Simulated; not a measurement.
# Zn⁺ in [Ar] 3d10 4s1: an all-electron calculation

Wanted: eigenvalues, radial structure and energy terms of the zinc ion Zn+.

Method: Dirac Kohn-Sham, LDA (Slater exchange, Perdew-Wang correlation), spin-unpolarised, spherical densities, finite nucleus. Code: a radial shooting solver on a logarithmic mesh, Libxc functionals.

## Step 1: Starting point

| Item | Value |
| --- | --- |
| element | zinc (Z = 30) |
| charge | +1 |
| electrons | 29 |
| configuration | [Ar] 3d10 4s1 |
| nuclear rms radius | 3.9283 fm |

The outer shells:

Zn⁺
```
[Ar] core
3d [↑↓][↑↓][↑↓][↑↓][↑↓]
4s [↑ ]
```

## Step 2: The calculation

Settings of this run:

```text
Z 30
configuration [Ar] 3d10 4s1 4p0 5s0 4d0 4f0
relativity Dirac
functional lda,pw
spin unpolarised
j_filling average
nucleus finite rms 3.9283 fm
c 137.035999084
```

Q: Predict the outcome of this run.

As calculated:

```
                        quantity                   value
                    total energy     -1793.00241 hartree
exchange-correlation share of it                  3.83 %
                            −T/E                  1.0182
          highest occupied level       4s1/2, -14.340 eV
    most extended occupied level  4s1/2, <r> = 2.38 bohr
 radius at density 0.001 e/bohr³               3.62 bohr
    maxima of the radial density                       3
         ionisation energy, NIST        17.964 (exp.) eV
```

4 principal shells are occupied and 3 maxima appear in the radial density; where shells overlap, one shows as a shoulder or not at all. Relativity lifts −T/E to 1.018. The top level binds by 14.340 eV, 80 % of the NIST ionisation energy of 17.964 eV; the potential of a semilocal functional falls off too fast, so its top eigenvalue is too shallow. Spin polarisation and multiplet splitting are left out.

**Sources of the measured values.**

From NIST: ionisation energy of Zn⁺ 17.9644 eV.

The run behind this took 0.15 s on one thread (processor not recorded).
